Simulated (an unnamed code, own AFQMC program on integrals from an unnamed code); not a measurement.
# BGeH (singlet): quantum Monte Carlo beside coupled cluster at distance Ge1–B2 = 2.694 Å, cc-pVDZ

How near does AFQMC come to the top of the ladder for BGeH (singlet)?

Program: unnamed code, Gaussian basis, and an in-house AFQMC program on its integrals; all values are calculated. Level of theory: cc-pVDZ, frozen cores. These are calculated values, not measurements.

Plan: PBE (unrestricted); r2SCAN (unrestricted); PBE0 (unrestricted); B3LYP (unrestricted); wB97M-V (unrestricted); B2PLYP (unrestricted); CCSD(T) on RHF; CCSDT(Q) on RHF; Phaseless AFQMC, CISD trial on RHF; Phaseless AFQMC, single-determinant trial on RHF; UHF; CCSD(T) on UHF; CCSDT(Q) on UHF; Phaseless AFQMC, CISD trial on UHF; Phaseless AFQMC, single-determinant trial on UHF.

6 further runs of the same task are left out: 6 that didn't finish.

## 1. The geometry

The geometry derives from a PBE0/def2-TZVP stationary point (not a proven minimum). One bond is set to the value named and the two fragments are kept rigid. No spin-orbit coupling is included. The filled d shell of Ge may be among the frozen orbitals whatever the setting's name suggests; the logs give the count.

3 atoms, charge 0, spin multiplicity 1.

Atoms are counted from 1 here; the program's logs count them from 0.

Bond lengths: B2–H3 1.188 Å.

## 2. PBE (unrestricted)

in.yaml

```yaml
crystal:
  periodic: [false, false, false]
  atoms:
    - {symbol: Ge, position_ang: [0.000000, 0.000000, 2.191950]}
    - {symbol: B, position_ang: [0.000000, 0.000000, -0.502050]}
    - {symbol: H, position_ang: [0.000000, 0.000000, -1.689899]}
basis:
  gaussian: {orbitals: cc-pVDZ}
magnetization: {spin_polarized: true, initial_magnetization: 0}
hamiltonian: {xc: {name: PBE}}
output: {orbitals: {seedname: orbitals}}
```

On the command line:

```sh
$ dft run in.yaml --threads 1 --pin off --events-out ev --progress --plain --max-ram 1382MiB
```

Standard output:

```text
Functional definition: PBE
  name "PBE"
  cite "Perdew, Burke & Ernzerhof, Phys. Rev. Lett. 77, 3865 (1996) doi:10.1103/PhysRevLett.77.3865"
  parent pbe
  parameter kappa = 0.804
  parameter beta = 0.06672455060314922
  exchange = pbe_x(kappa = kappa, mu = beta*pi^2/3)
  correlation = pbe_c(beta = beta)
587 factors; their error is unknown
mean field evaluation 1: about -57187.2317 eV, gradient 2.6e1 eV
mean field evaluation 2: about -57079.3553 eV, gradient 6.6e1 eV
mean field evaluation 4: about -57194.4210 eV, gradient 4.0e0 eV
mean field evaluation 8: about -57194.4791 eV, gradient 2.7e0 eV
mean field evaluation 16: about -57194.5475 eV, gradient 1.2e-5 eV
mean field evaluation 32: about -57194.5905 eV, gradient 1.2e-1 eV
mean field evaluation 64: about -57194.5475 eV, gradient 3.3e-2 eV
mean field evaluation 96: about -57194.0572 eV, gradient 1.8e0 eV
mean field evaluation 128: about -57194.4950 eV, gradient 2.1e0 eV
mean field evaluation 160: about -57194.9589 eV, gradient 1.7e0 eV
mean field -57195.12119040 eV, -2101.8819355016 hartree, gradient 1.0e-5 eV, S^2 1.003835; 12 other end points of the search recorded, 0 dependent functions left out
reference -57195.12121882 eV, -2101.8819365462 hartree; 19, 19 occupied and 27, 27 virtual orbitals, 587 factors
Total energy: -57195.12121882 eV, -2101.8819365462 hartree
```

It took 7.5 s on 1 thread of Intel Xeon Platinum 8488C (Sapphire Rapids), shared host.

From the report: ⟨S²⟩ of the determinant 1.004 (pure singlet: 0.00). The determinant is far from a pure spin state, so its energy mixes those of several spin states (harmless only where they are near-degenerate, as at dissociation).

## 3. r2SCAN (unrestricted)

Changes to in.yaml since step 2:

```diff
@@ -9,3 +9,2 @@
 magnetization: {spin_polarized: true, initial_magnetization: 0}
-hamiltonian: {xc: {name: PBE}}
-output: {orbitals: {seedname: orbitals}}
+hamiltonian: {xc: {name: r2SCAN}}
```

Same command.

Standard output (excerpt; [...] marks lines left out):

```text
Functional definition: r2SCAN
  name "r2SCAN"
  cite "Furness, Kaplan, Ning, Perdew & Sun, J. Phys. Chem. Lett. 11, 8208 (2020) doi:10.1021/acs.jpclett.0c02405"
  cite "Furness, Kaplan, Ning, Perdew & Sun, J. Phys. Chem. Lett. 11, 9248 (2020) doi:10.1021/acs.jpclett.0c03077"
  parent r2scan
[...]
587 factors; their error is unknown
[...]
mean field -57203.90311355 eV, -2102.2046652250 hartree, gradient 1.8e-5 eV, S^2 1.008654; 13 other end points of the search recorded, 0 dependent functions left out
reference -57203.90312317 eV, -2102.2046655783 hartree; 19, 19 occupied and 27, 27 virtual orbitals, 587 factors
Total energy: -57203.90312317 eV, -2102.2046655783 hartree
```

Run time: 13 s. Hardware: 1 thread of Intel Xeon Platinum 8488C (Sapphire Rapids), shared host.

From the report: ⟨S²⟩ of the determinant 1.009 (pure singlet: 0.00). The determinant is far from a pure spin state, so its energy mixes those of several spin states (harmless only where they are near-degenerate, as at dissociation).

## 4. PBE0 (unrestricted)

Changes to in.yaml since step 3:

```diff
@@ -9,2 +9,3 @@
 magnetization: {spin_polarized: true, initial_magnetization: 0}
-hamiltonian: {xc: {name: r2SCAN}}
+hamiltonian: {xc: {name: PBE0}}
+output: {orbitals: {seedname: orbitals}}
```

Launched as before.

Standard output (excerpt; [...] marks lines left out):

```text
Functional definition: PBE0
  name "PBE0"
  cite "Adamo & Barone, J. Chem. Phys. 110, 6158 (1999) doi:10.1063/1.478522"
  cite "Perdew, Burke & Ernzerhof, Phys. Rev. Lett. 77, 3865 (1996) doi:10.1103/PhysRevLett.77.3865"
  parent pbe
[...]
506 factors; integrals over basis functions are off by at most 9.1e-4 eV
[...]
mean field -57196.45533449 eV, -2101.9309643925 hartree, gradient 9.0e-7 eV, S^2 1.005262; 10 other end points of the search recorded, 0 dependent functions left out
reference -57196.45535605 eV, -2101.9309651848 hartree; 19, 19 occupied and 27, 27 virtual orbitals, 506 factors
Total energy: -57196.45535605 eV, -2101.9309651848 hartree
```

It took 14 s on 1 thread of Intel Xeon Platinum 8488C (Sapphire Rapids), shared host.

From the report: ⟨S²⟩ of the determinant 1.005 (pure singlet: 0.00). The determinant is far from a pure spin state, so its energy mixes those of several spin states (harmless only where they are near-degenerate, as at dissociation).

## 5. B3LYP (unrestricted)

Changes to in.yaml since step 4:

```diff
@@ -9,3 +9,2 @@
 magnetization: {spin_polarized: true, initial_magnetization: 0}
-hamiltonian: {xc: {name: PBE0}}
-output: {orbitals: {seedname: orbitals}}
+hamiltonian: {xc: {name: B3LYP}}
```

Launched as before.

Standard output (excerpt; [...] marks lines left out):

```text
Functional definition: B3LYP
  name "B3LYP"
  cite "Stephens, Devlin, Chabalowski & Frisch, J. Phys. Chem. 98, 11623 (1994) doi:10.1021/j100096a001"
  cite "Becke, Phys. Rev. A 38, 3098 (1988) doi:10.1103/PhysRevA.38.3098"
  cite "Lee, Yang & Parr, Phys. Rev. B 37, 785 (1988) doi:10.1103/PhysRevB.37.785"
  cite "Vosko, Wilk & Nusair, Can. J. Phys. 58, 1200 (1980) doi:10.1139/p80-159"
[...]
506 factors; integrals over basis functions are off by at most 9.1e-4 eV
[...]
mean field -57206.24580742 eV, -2102.2907576367 hartree, gradient 2.9e-6 eV, S^2 1.003486; 9 other end points of the search recorded, 0 dependent functions left out
reference -57206.24600200 eV, -2102.2907647874 hartree; 19, 19 occupied and 27, 27 virtual orbitals, 506 factors
Total energy: -57206.24600200 eV, -2102.2907647874 hartree
```

Run time: 6.5 s. Hardware: 1 thread of Intel Xeon Platinum 8488C (Sapphire Rapids), shared host.

From the report: ⟨S²⟩ of the determinant 1.003 (pure singlet: 0.00). The determinant is far from a pure spin state, so its energy mixes those of several spin states (harmless only where they are near-degenerate, as at dissociation).

## 6. wB97M-V (unrestricted)

Changes to in.yaml since step 5:

```diff
@@ -9,2 +9,3 @@
 magnetization: {spin_polarized: true, initial_magnetization: 0}
-hamiltonian: {xc: {name: B3LYP}}
+hamiltonian: {xc: {name: wB97M-V}}
+output: {orbitals: {seedname: orbitals}}
```

Same command.

Standard output (excerpt; [...] marks lines left out):

```text
Functional definition: wB97M-V
  name "wB97M-V"
  cite "Mardirossian & Head-Gordon, J. Chem. Phys. 144, 214110 (2016) doi:10.1063/1.4952647"
  cite "Becke, J. Chem. Phys. 107, 8554 (1997) doi:10.1063/1.475007"
  cite "Vydrov & Van Voorhis, J. Chem. Phys. 133, 244103 (2010) doi:10.1063/1.3521275"
  # Of w^i u^j: cxij and so on, Table III.
[...]
  gx(w, u) = 1 - cx + cx01*u + cx10*w
  gss(w, u) = css00 + css04*u^4 + css10*w + css20*w^2 + css43*w^4*u^3
  gos(w, u) = cos00 + cos10*w + (cos20 + cos21*u)*w^2 + (cos60 + cos61*u)*w^6
[...]
      + integral(e_c_pw_mod_opposite_spin*gos(b97_w_opposite, b97_u_opposite)) + vv10(b, c)
506 factors; integrals over basis functions are off by at most 9.1e-4 eV
148 factors; integrals over basis functions are off by at most 1.0e-5 eV
[...]
mean field -57200.99757566 eV, -2102.0978886767 hartree, gradient 9.9e-6 eV, S^2 1.003468; 8 other end points of the search recorded, 0 dependent functions left out
reference -57200.99760703 eV, -2102.0978898297 hartree; 19, 19 occupied and 27, 27 virtual orbitals, 506 factors
Total energy: -57200.99760703 eV, -2102.0978898297 hartree
```

Run time: 20 s. Hardware: 1 thread of Intel Xeon Platinum 8488C (Sapphire Rapids), shared host.

From the report: ⟨S²⟩ of the determinant 1.003 (pure singlet: 0.00). The determinant is far from a pure spin state, so its energy mixes those of several spin states (harmless only where they are near-degenerate, as at dissociation).

## 7. B2PLYP (unrestricted)

Changes to in.yaml since step 6:

```diff
@@ -9,3 +9,3 @@
 magnetization: {spin_polarized: true, initial_magnetization: 0}
-hamiltonian: {xc: {name: wB97M-V}}
-output: {orbitals: {seedname: orbitals}}
+hamiltonian: {xc: {name: B2PLYP}}
+correlation: {electrons: outside_noble_gas}
```

Same command.

Standard output (excerpt; [...] marks lines left out):

```text
Functional definition: B2PLYP
  name "B2PLYP"
  cite "Grimme, J. Chem. Phys. 124, 034108 (2006) doi:10.1063/1.2148954"
  cite "Becke, Phys. Rev. A 38, 3098 (1988) doi:10.1103/PhysRevA.38.3098"
  cite "Lee, Yang & Parr, Phys. Rev. B 37, 785 (1988) doi:10.1103/PhysRevB.37.785"
[...]
506 factors; integrals over basis functions are off by at most 9.1e-4 eV
[...]
mean field -57191.24634315 eV, -2101.7395374918 hartree, gradient 2.2e-6 eV, S^2 1.007554; 13 other end points of the search recorded, 0 dependent functions left out
15 core orbitals not correlated: weight in the atoms' cores, before any rotation towards them, 1.000 or more for the frozen orbitals, at most 0.000 for the correlated occupied ones
reference -57191.24646689 eV, -2101.7395420390 hartree; 4, 4 occupied and 27, 27 virtual orbitals, 506 factors
second order -4.64483184 eV of doubles, -0.00000000 eV of singles
Total energy: -57192.50057149 eV, -2101.7856295329 hartree
```

It took 14 s on 1 thread of Intel Xeon Platinum 8488C (Sapphire Rapids), shared host.

From the report: ⟨S²⟩ of the determinant 1.008 (pure singlet: 0.00). The determinant is far from a pure spin state, so its energy mixes those of several spin states (harmless only where they are near-degenerate, as at dissociation).

## 8. CCSD(T) on RHF

Changes to in.yaml since step 7:

```diff
@@ -8,4 +8,3 @@
   gaussian: {orbitals: cc-pVDZ}
-magnetization: {spin_polarized: true, initial_magnetization: 0}
-hamiltonian: {xc: {name: B2PLYP}}
-correlation: {electrons: outside_noble_gas}
+magnetization: {spin_polarized: false}
+correlation: {method: ccsd_t, electrons: outside_noble_gas, hamiltonian_folder: ham}
```

Same command.

Standard output (excerpt; [...] marks lines left out):

```text
Functional definition: HF
  name "HF"
  cite "Fock, Z. Phys. 61, 126 (1930) doi:10.1007/BF01340294"
  parent pbe
[...]
506 factors; integrals over basis functions are off by at most 9.1e-4 eV
[...]
mean field -57154.80037879 eV, -2100.4001730055 hartree, gradient 5.6e-6 eV, S^2 0.000000; 4 other end points of the search recorded, 0 dependent functions left out; unrestricted orbitals would lower it
15 core orbitals not correlated: weight in the atoms' cores, before any rotation towards them, 1.000 or more for the frozen orbitals, at most 0.000 for the correlated occupied ones
reference -57154.80037879 eV, -2100.4001730055 hartree; 4, 4 occupied and 27, 27 virtual orbitals, 506 factors
second order -3.63037450 eV of doubles, -0.00000000 eV of singles
cycle   1  -4.28048000 eV  change   -6.5e-1 eV  update   1.4e-1
[...]
cycle  16  -4.93956111 eV  change   -5.6e-7 eV  update   4.5e-6
perturbative correction -0.36656377 eV, -0.0134709701 hartree
Total energy: -57160.10650367 eV, -2100.5951694981 hartree
```

It took 1.8 s on 1 thread of Intel Xeon Platinum 8488C (Sapphire Rapids), shared host.

From the report: correlation -5.3061 eV; T1 0.103; largest double amplitude 0.24.

This run also writes the integrals to the folder ham.

## 9. CCSDT(Q) on RHF

Changes to in.yaml since step 8:

```diff
@@ -9,2 +9,2 @@
 magnetization: {spin_polarized: false}
-correlation: {method: ccsd_t, electrons: outside_noble_gas, hamiltonian_folder: ham}
+correlation: {method: ccsdt_q, electrons: outside_noble_gas}
```

Launched as before.

Standard output (excerpt; [...] marks lines left out):

```text
Functional definition: HF
  name "HF"
  cite "Fock, Z. Phys. 61, 126 (1930) doi:10.1007/BF01340294"
  parent pbe
[...]
852 factors; integrals over basis functions are off by at most 1.8e-7 eV
[...]
mean field -57154.80038030 eV, -2100.4001730609 hartree, gradient 6.1e-6 eV, S^2 0.000000; 4 other end points of the search recorded, 0 dependent functions left out; unrestricted orbitals would lower it
15 core orbitals not correlated: weight in the atoms' cores, before any rotation towards them, 1.000 or more for the frozen orbitals, at most 0.000 for the correlated occupied ones
reference -57154.80038030 eV, -2100.4001730609 hartree; 4, 4 occupied and 27, 27 virtual orbitals, 852 factors
second order -3.63038875 eV of doubles, -0.00000000 eV of singles
cycle   1  -4.28047460 eV  change   -6.5e-1 eV  update   1.5e-1
[...]
cycle  36  -5.36105803 eV  change   -4.7e-8 eV  update   1.9e-7
perturbative correction -0.08945813 eV, -0.0032875256 hartree
Total energy: -57160.25089646 eV, -2100.6004758353 hartree
```

It took 6 s on 1 thread of Intel Xeon Platinum 8488C (Sapphire Rapids), shared host.

From the report: correlation -5.4505 eV; T1 0.113; largest double amplitude 0.36.

## 10. Phaseless AFQMC, CISD trial on RHF

It reads the integrals that the CCSD(T) run on this determinant wrote.

On the command line:

```sh
$ afqmc ham --method phaseless --trial cisd --walkers 60 --populations 1 --least-time 40 --time-step 0.005 --steps-per-block 50 --equilibration-blocks 40 --max-blocks 300 --target-error 0.00068 --factor-cut 1e-05 --seed 4678 --release-times 0.24,0.51,0.99,1.62,2.4 --release-step 0.03 --release-every 4 --taylor-order 6
```

Standard output:

```text
orbitals 31  electrons 4 4  factors 221 of 506
reference energy -2100.40017301 Eh
CCSD correlation -0.18152536 Eh in 16 cycles, weight of the determinant in the CISD state 0.7039
energy of the start -2100.581698 Eh
 block  time / (1/Eh)  mean weight  energy / Eh
     1     0.250  1.0005  -2100.579650
     2     0.500  0.9995  -2100.579057
     3     0.750  0.9999  -2100.581206
     4     1.000  1.0007  -2100.582975
     5     1.250  1.0015  -2100.583135
     6     1.500  1.0005  -2100.586232
     7     1.750  0.9997  -2100.585484
     8     2.000  1.0004  -2100.586823
     9     2.250  1.0003  -2100.590491
    10     2.500  1.0010  -2100.588302
    17     4.250  1.0018  -2100.598401
    25     6.250  0.9986  -2100.602618
    33     8.250  0.9994  -2100.594809
    41    10.250  0.9997  -2100.604805
    49    12.250  1.0002  -2100.610863
    57    14.250  0.9992  -2100.590770
    65    16.250  1.0002  -2100.589043
    73    18.250  1.0008  -2100.600413
    81    20.250  1.0012  -2100.597042
    89    22.250  0.9993  -2100.598584
    97    24.250  1.0005  -2100.585714
   105    26.250  1.0006  -2100.586566
   113    28.250  0.9987  -2100.597601
   121    30.250  1.0020  -2100.601740
   129    32.250  0.9996  -2100.593859
   137    34.250  0.9979  -2100.590581
   145    36.250  1.0038  -2100.588805
   153    38.250  0.9945  -2100.616283
   161    40.250  0.9996  -2100.597010
   169    42.250  1.0008  -2100.592185
   177    44.250  0.9991  -2100.598468
   185    46.250  0.9994  -2100.598475
   193    48.250  1.0014  -2100.595047
   201    50.250  0.9977  -2100.582052
   209    52.250  1.0017  -2100.592913
   217    54.250  0.9991  -2100.614208
   225    56.250  0.9998  -2100.587161
   233    58.250  1.0005  -2100.600383
   241    60.250  1.0000  -2100.597863
   249    62.250  0.9998  -2100.593058
   257    64.250  1.0015  -2100.579581
   265    66.250  0.9979  -2100.591686
   273    68.250  0.9868  -2100.596365
   281    70.250  1.0007  -2100.589888
   289    72.250  1.0005  -2100.597221
   297    74.250  1.0019  -2100.598752
   305    76.250  0.9996  -2100.586084
   313    78.250  0.9990  -2100.591660
   321    80.250  0.9997  -2100.596800
   329    82.250  0.9982  -2100.602283
   337    84.250  0.9978  -2100.602666
blocks merged  error / Eh  count
     1  0.000461  300
     2  0.000575  150
     4  0.000696  75
     8  0.000825  37
    16  0.000839  18
    32  0.000859  9
released: time / (1/Eh)  energy / Eh  error  mean overlap
  0.24  -2100.595576  0.001075  0.9976
  0.51  -2100.595955  0.001321  0.9860
  0.99  -2100.597071  0.001364  0.9788
  1.62  -2100.597851  0.001225  0.9817
  2.40  -2100.597966  0.001727  0.9784
energy -2100.595464 +/- 0.000839 Eh
```

Energy -57160.1145 ± 0.0228 eV. Caveats: constraint bias not in the error.

## 11. Phaseless AFQMC, single-determinant trial on RHF

It reads the integrals that the CCSD(T) run on this determinant wrote.

On the command line:

```sh
$ afqmc ham --method phaseless --trial hf --walkers 120 --populations 1 --least-time 40 --time-step 0.005 --steps-per-block 20 --equilibration-blocks 160 --max-blocks 600 --target-error 0.00204 --factor-cut 1e-05 --seed 7214 --taylor-order 6
```

Standard output:

```text
orbitals 31  electrons 4 4  factors 221 of 506
reference energy -2100.40017301 Eh
CCSD correlation -0.18152536 Eh in 16 cycles, weight of the determinant in the CISD state 0.7039
energy of the start -2100.400173 Eh
 block  time / (1/Eh)  mean weight  energy / Eh
     1     0.100  1.0009  -2100.421726
     2     0.200  1.0005  -2100.439572
     3     0.300  1.0002  -2100.453667
     4     0.400  1.0006  -2100.467842
     5     0.500  1.0007  -2100.481780
     6     0.600  0.9996  -2100.492512
     7     0.700  1.0010  -2100.502959
     8     0.800  1.0007  -2100.509034
     9     0.900  0.9992  -2100.515901
    10     1.000  1.0005  -2100.516088
    20     2.000  1.0005  -2100.545956
    39     3.900  0.9990  -2100.578271
    58     5.800  0.9985  -2100.570850
    77     7.700  1.0006  -2100.574664
    96     9.600  1.0007  -2100.586592
   115    11.500  0.9997  -2100.613695
   134    13.400  1.0000  -2100.652030
   153    15.300  0.9989  -2100.604204
   172    17.200  1.0006  -2100.609520
   191    19.100  1.0012  -2100.626026
   210    21.000  1.0007  -2100.623886
   229    22.900  0.9993  -2100.589934
   248    24.800  0.9998  -2100.556669
   267    26.700  0.9998  -2100.619492
   286    28.600  1.0003  -2100.564871
   305    30.500  0.9978  -2100.572782
   324    32.400  0.9996  -2100.577429
   343    34.300  0.9989  -2100.616133
   362    36.200  1.0018  -2100.583202
   381    38.100  0.9986  -2100.589802
   400    40.000  1.0008  -2100.571850
   419    41.900  1.0008  -2100.601371
   438    43.800  1.0003  -2100.578640
   457    45.700  0.9990  -2100.596699
   476    47.600  0.9999  -2100.593059
   495    49.500  0.9999  -2100.566813
   514    51.400  0.9992  -2100.579800
   533    53.300  1.0004  -2100.588416
   552    55.200  0.9990  -2100.588012
   571    57.100  1.0002  -2100.582957
   590    59.000  1.0011  -2100.575479
   609    60.900  1.0006  -2100.676623
   628    62.800  0.9992  -2100.577018
   647    64.700  1.0001  -2100.585189
   666    66.600  1.0000  -2100.568843
   685    68.500  0.9997  -2100.592393
   704    70.400  1.0002  -2100.580767
   723    72.300  0.9988  -2100.585921
   742    74.200  0.9995  -2100.612569
blocks merged  error / Eh  count
     1  0.000838  600
     2  0.001133  300
     4  0.001498  150
     8  0.001939  75
    16  0.002515  37
    32  0.002963  18
    64  0.001777  9
energy -2100.593136 +/- 0.002963 Eh
```

Energy -57160.0512 ± 0.0806 eV. Caveats: constraint bias not in the error.

## 12. UHF

Changes to in.yaml since step 9:

```diff
@@ -8,3 +8,4 @@
   gaussian: {orbitals: cc-pVDZ}
-magnetization: {spin_polarized: false}
-correlation: {method: ccsdt_q, electrons: outside_noble_gas}
+magnetization: {spin_polarized: true, initial_magnetization: 0}
+hamiltonian: {xc: hf}
+output: {orbitals: {seedname: orbitals}}
```

On the command line:

```sh
$ dft run in.yaml --threads 1 --pin off --events-out ev --progress --plain --max-ram 1382MiB
```

Standard output (excerpt; [...] marks lines left out):

```text
Functional definition: HF
  name "HF"
  cite "Fock, Z. Phys. 61, 126 (1930) doi:10.1007/BF01340294"
  parent pbe
[...]
506 factors; integrals over basis functions are off by at most 9.1e-4 eV
[...]
mean field -57155.84540128 eV, -2100.4385768737 hartree, gradient 3.1e-6 eV, S^2 1.230864; 13 other end points of the search recorded, 0 dependent functions left out
reference -57155.84540128 eV, -2100.4385768737 hartree; 19, 19 occupied and 27, 27 virtual orbitals, 506 factors
Total energy: -57155.84540128 eV, -2100.4385768737 hartree
```

Run time: 7 s. Hardware: 1 thread of Intel Xeon Platinum 8488C (Sapphire Rapids), shared host.

From the report: ⟨S²⟩ of the determinant 1.231 (pure singlet: 0.00). The determinant is far from a pure spin state, so its energy mixes those of several spin states (harmless only where they are near-degenerate, as at dissociation).

(Continued in part 2 of 2.)
